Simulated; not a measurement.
**128-atom supercell of diamond Ge**

Aim: the perfect cell at several levels of theory (PBEsol, HSE06 and r²SCAN), as the reference that defects and stacks are counted from.

Program: an electronic-structure code, PAW, plane waves. These are calculated values, not measurements.

**1. Starting point**

128 atoms (128 Ge); a = 16.053 Å, b = 16.053 Å, c = 16.053 Å, α = 60.00°, β = 60.00°, γ = 60.00°.

The runs, in order: (2) PBEsol single point at the Γ point alone, on 1 × NVIDIA GB300 Max-Q with 8 threads of Arm Neoverse-V2; (3) HSE06 single point at the Γ point alone, on 1 × NVIDIA GB300 Max-Q with 8 threads of Arm Neoverse-V2; (4) r²SCAN single point at the Γ point alone, on 1 × NVIDIA GB300 Max-Q with 8 threads of Arm Neoverse-V2.

**2. PBEsol on the given atoms**

Contents of in.yaml:

```yaml
crystal:
  lattice:
    - [0.000000, 11.351184, 11.351184]
    - [11.351184, 0.000000, 11.351184]
    - [11.351184, 11.351184, 0.000000]
  atoms:
    - { symbol: Ge, position: [0.000000, 0.000000, 0.000000] }
    - { symbol: Ge, position: [0.500000, 0.000000, 0.000000] }
    - { symbol: Ge, position: [0.000000, 0.500000, 0.000000] }
    - { symbol: Ge, position: [0.000000, 0.000000, 0.500000] }
    - { symbol: Ge, position: [0.250000, 0.250000, 0.250000] }
    - { symbol: Ge, position: [0.500000, 0.500000, 0.000000] }
    - { symbol: Ge, position: [0.500000, 0.000000, 0.500000] }
    - { symbol: Ge, position: [0.750000, 0.250000, 0.250000] }
    - { symbol: Ge, position: [0.000000, 0.500000, 0.500000] }
    - { symbol: Ge, position: [0.250000, 0.750000, 0.250000] }
    - { symbol: Ge, position: [0.250000, 0.250000, 0.750000] }
    - { symbol: Ge, position: [0.500000, 0.500000, 0.500000] }
    - { symbol: Ge, position: [0.750000, 0.750000, 0.250000] }
    - { symbol: Ge, position: [0.750000, 0.250000, 0.750000] }
    - { symbol: Ge, position: [0.250000, 0.750000, 0.750000] }
    - { symbol: Ge, position: [0.750000, 0.750000, 0.750000] }
    - { symbol: Ge, position: [0.062500, 0.062500, 0.062500] }
    - { symbol: Ge, position: [0.562500, 0.062500, 0.062500] }
    - { symbol: Ge, position: [0.062500, 0.562500, 0.062500] }
    - { symbol: Ge, position: [0.062500, 0.062500, 0.562500] }
    - { symbol: Ge, position: [0.312500, 0.312500, 0.312500] }
    - { symbol: Ge, position: [0.562500, 0.562500, 0.062500] }
    - { symbol: Ge, position: [0.562500, 0.062500, 0.562500] }
    - { symbol: Ge, position: [0.812500, 0.312500, 0.312500] }
    - { symbol: Ge, position: [0.062500, 0.562500, 0.562500] }
    - { symbol: Ge, position: [0.312500, 0.812500, 0.312500] }
    - { symbol: Ge, position: [0.312500, 0.312500, 0.812500] }
    - { symbol: Ge, position: [0.562500, 0.562500, 0.562500] }
    - { symbol: Ge, position: [0.812500, 0.812500, 0.312500] }
    - { symbol: Ge, position: [0.812500, 0.312500, 0.812500] }
    - { symbol: Ge, position: [0.312500, 0.812500, 0.812500] }
    - { symbol: Ge, position: [0.812500, 0.812500, 0.812500] }
    - { symbol: Ge, position: [0.000000, 0.000000, 0.250000] }
    - { symbol: Ge, position: [0.250000, 0.250000, 0.000000] }
    - { symbol: Ge, position: [0.500000, 0.000000, 0.250000] }
    - { symbol: Ge, position: [0.750000, 0.250000, 0.000000] }
    - { symbol: Ge, position: [0.000000, 0.500000, 0.250000] }
    - { symbol: Ge, position: [0.250000, 0.750000, 0.000000] }
    - { symbol: Ge, position: [0.000000, 0.000000, 0.750000] }
    - { symbol: Ge, position: [0.250000, 0.250000, 0.500000] }
    - { symbol: Ge, position: [0.500000, 0.500000, 0.250000] }
    - { symbol: Ge, position: [0.750000, 0.750000, 0.000000] }
    - { symbol: Ge, position: [0.500000, 0.000000, 0.750000] }
    - { symbol: Ge, position: [0.750000, 0.250000, 0.500000] }
    - { symbol: Ge, position: [0.000000, 0.500000, 0.750000] }
    - { symbol: Ge, position: [0.250000, 0.750000, 0.500000] }
    - { symbol: Ge, position: [0.500000, 0.500000, 0.750000] }
    - { symbol: Ge, position: [0.750000, 0.750000, 0.500000] }
    - { symbol: Ge, position: [0.062500, 0.062500, 0.312500] }
    - { symbol: Ge, position: [0.312500, 0.312500, 0.062500] }
    - { symbol: Ge, position: [0.562500, 0.062500, 0.312500] }
    - { symbol: Ge, position: [0.812500, 0.312500, 0.062500] }
    - { symbol: Ge, position: [0.062500, 0.562500, 0.312500] }
    - { symbol: Ge, position: [0.312500, 0.812500, 0.062500] }
    - { symbol: Ge, position: [0.062500, 0.062500, 0.812500] }
    - { symbol: Ge, position: [0.312500, 0.312500, 0.562500] }
    - { symbol: Ge, position: [0.562500, 0.562500, 0.312500] }
    - { symbol: Ge, position: [0.812500, 0.812500, 0.062500] }
    - { symbol: Ge, position: [0.562500, 0.062500, 0.812500] }
    - { symbol: Ge, position: [0.812500, 0.312500, 0.562500] }
    - { symbol: Ge, position: [0.062500, 0.562500, 0.812500] }
    - { symbol: Ge, position: [0.312500, 0.812500, 0.562500] }
    - { symbol: Ge, position: [0.562500, 0.562500, 0.812500] }
    - { symbol: Ge, position: [0.812500, 0.812500, 0.562500] }
    - { symbol: Ge, position: [0.000000, 0.250000, 0.000000] }
    - { symbol: Ge, position: [0.250000, 0.000000, 0.250000] }
    - { symbol: Ge, position: [0.500000, 0.250000, 0.000000] }
    - { symbol: Ge, position: [0.750000, 0.000000, 0.250000] }
    - { symbol: Ge, position: [0.000000, 0.750000, 0.000000] }
    - { symbol: Ge, position: [0.000000, 0.250000, 0.500000] }
    - { symbol: Ge, position: [0.250000, 0.500000, 0.250000] }
    - { symbol: Ge, position: [0.500000, 0.750000, 0.000000] }
    - { symbol: Ge, position: [0.250000, 0.000000, 0.750000] }
    - { symbol: Ge, position: [0.500000, 0.250000, 0.500000] }
    - { symbol: Ge, position: [0.750000, 0.500000, 0.250000] }
    - { symbol: Ge, position: [0.750000, 0.000000, 0.750000] }
    - { symbol: Ge, position: [0.000000, 0.750000, 0.500000] }
    - { symbol: Ge, position: [0.250000, 0.500000, 0.750000] }
    - { symbol: Ge, position: [0.500000, 0.750000, 0.500000] }
    - { symbol: Ge, position: [0.750000, 0.500000, 0.750000] }
    - { symbol: Ge, position: [0.062500, 0.312500, 0.062500] }
    - { symbol: Ge, position: [0.312500, 0.062500, 0.312500] }
    - { symbol: Ge, position: [0.562500, 0.312500, 0.062500] }
    - { symbol: Ge, position: [0.812500, 0.062500, 0.312500] }
    - { symbol: Ge, position: [0.062500, 0.812500, 0.062500] }
    - { symbol: Ge, position: [0.062500, 0.312500, 0.562500] }
    - { symbol: Ge, position: [0.312500, 0.562500, 0.312500] }
    - { symbol: Ge, position: [0.562500, 0.812500, 0.062500] }
    - { symbol: Ge, position: [0.312500, 0.062500, 0.812500] }
    - { symbol: Ge, position: [0.562500, 0.312500, 0.562500] }
    - { symbol: Ge, position: [0.812500, 0.562500, 0.312500] }
    - { symbol: Ge, position: [0.812500, 0.062500, 0.812500] }
    - { symbol: Ge, position: [0.062500, 0.812500, 0.562500] }
    - { symbol: Ge, position: [0.312500, 0.562500, 0.812500] }
    - { symbol: Ge, position: [0.562500, 0.812500, 0.562500] }
    - { symbol: Ge, position: [0.812500, 0.562500, 0.812500] }
    - { symbol: Ge, position: [0.250000, 0.000000, 0.000000] }
    - { symbol: Ge, position: [0.750000, 0.000000, 0.000000] }
    - { symbol: Ge, position: [0.000000, 0.250000, 0.250000] }
    - { symbol: Ge, position: [0.250000, 0.500000, 0.000000] }
    - { symbol: Ge, position: [0.250000, 0.000000, 0.500000] }
    - { symbol: Ge, position: [0.500000, 0.250000, 0.250000] }
    - { symbol: Ge, position: [0.750000, 0.500000, 0.000000] }
    - { symbol: Ge, position: [0.750000, 0.000000, 0.500000] }
    - { symbol: Ge, position: [0.000000, 0.750000, 0.250000] }
    - { symbol: Ge, position: [0.000000, 0.250000, 0.750000] }
    - { symbol: Ge, position: [0.250000, 0.500000, 0.500000] }
    - { symbol: Ge, position: [0.500000, 0.750000, 0.250000] }
    - { symbol: Ge, position: [0.500000, 0.250000, 0.750000] }
    - { symbol: Ge, position: [0.750000, 0.500000, 0.500000] }
    - { symbol: Ge, position: [0.000000, 0.750000, 0.750000] }
    - { symbol: Ge, position: [0.500000, 0.750000, 0.750000] }
    - { symbol: Ge, position: [0.312500, 0.062500, 0.062500] }
    - { symbol: Ge, position: [0.812500, 0.062500, 0.062500] }
    - { symbol: Ge, position: [0.062500, 0.312500, 0.312500] }
    - { symbol: Ge, position: [0.312500, 0.562500, 0.062500] }
    - { symbol: Ge, position: [0.312500, 0.062500, 0.562500] }
    - { symbol: Ge, position: [0.562500, 0.312500, 0.312500] }
    - { symbol: Ge, position: [0.812500, 0.562500, 0.062500] }
    - { symbol: Ge, position: [0.812500, 0.062500, 0.562500] }
    - { symbol: Ge, position: [0.062500, 0.812500, 0.312500] }
    - { symbol: Ge, position: [0.062500, 0.312500, 0.812500] }
    - { symbol: Ge, position: [0.312500, 0.562500, 0.562500] }
    - { symbol: Ge, position: [0.562500, 0.812500, 0.312500] }
    - { symbol: Ge, position: [0.562500, 0.312500, 0.812500] }
    - { symbol: Ge, position: [0.812500, 0.562500, 0.562500] }
    - { symbol: Ge, position: [0.062500, 0.812500, 0.812500] }
    - { symbol: Ge, position: [0.562500, 0.812500, 0.812500] }
kpoints:
  mp_grid: { grid: [1, 1, 1] }
hamiltonian:
  xc: pbesol
scf:
  occupations: { method: fermi_dirac, width: 0.01 }
output:
  forces: true
  eigenvalues: true
  stress: true
  populations: true
  eigenstates: { kpoints: [[0, 0, 0]], e_range: [-6.0, 6.0], localisation: true }
```

Command:

```bash
$ dft run in.yaml --threads 8 --pin off --max-ram 118750MiB --runs-dir r --events-out ev --progress --plain --backend cuda --devices 0,
```

**3. HSE06 single point**

Edit in.yaml of step 2 so:

```diff
@@ -137,3 +137,3 @@
 hamiltonian:
-  xc: pbesol
+  xc: hse06
 scf:
@@ -143,3 +143,2 @@
   eigenvalues: true
-  stress: true
   populations: true
```

**4. Single point with r²SCAN**

Edit in.yaml of step 3 so:

```diff
@@ -137,3 +137,3 @@
 hamiltonian:
-  xc: hse06
+  xc: r2scan
 scf:
```

**Question.** What will these runs give? Wanted: for each run, top filled to lowest empty; energy; pressure.

The runs gave:

| level | time | top filled to lowest empty (eV) | energy (eV/atom) | pressure (GPa) |
| --- | --- | --- | --- | --- |
| PBEsol | 9.8 s (GPU) | none | -4253.3629 | 0.92 |
| HSE06 | 4.6 min (GPU) | 0.84 | -4295.7402 | - |
| r²SCAN | 14 s (GPU) | 0.36 | -4302.7854 | - |

**In words.** At the same k points, r²SCAN gives a spacing 0.48 eV smaller than the 0.84 eV of HSE06. A measured gap of Ge128 is 0.744 eV (indirect; 0 K; “Temperature-dependent photoluminescence in Ge: experiment and theory”, 2020, arxiv:2003.00143); the HSE06 0.84 eV misses it by +12.7 %. 3 values of this kind are on record (0.666 to 0.807 eV); this one was drawn at random among those near their median. Other levels miss it by -51 % (r²SCAN). The calculated gaps hold no lattice vibrations or excitons. The HSE06 single point took about 28 times as long as the PBEsol one on the same kind of device. PBEsol leaves levels partly filled (a spacing under the smearing width does that too), while HSE06 opens a spacing of 0.84 eV. Spin–orbit coupling is left out, which matters for the band edges of the heavier elements here. With one k point the spacing samples only the states that fold onto it, so it can exceed the gap over the zone.

**Sources of the measured values.**

From “Temperature-dependent photoluminescence in Ge: experiment and theory”, 2020, arxiv:2003.00143, for a bulk crystal of Ge128 at 0 K: band gap 0.744 eV (indirect).
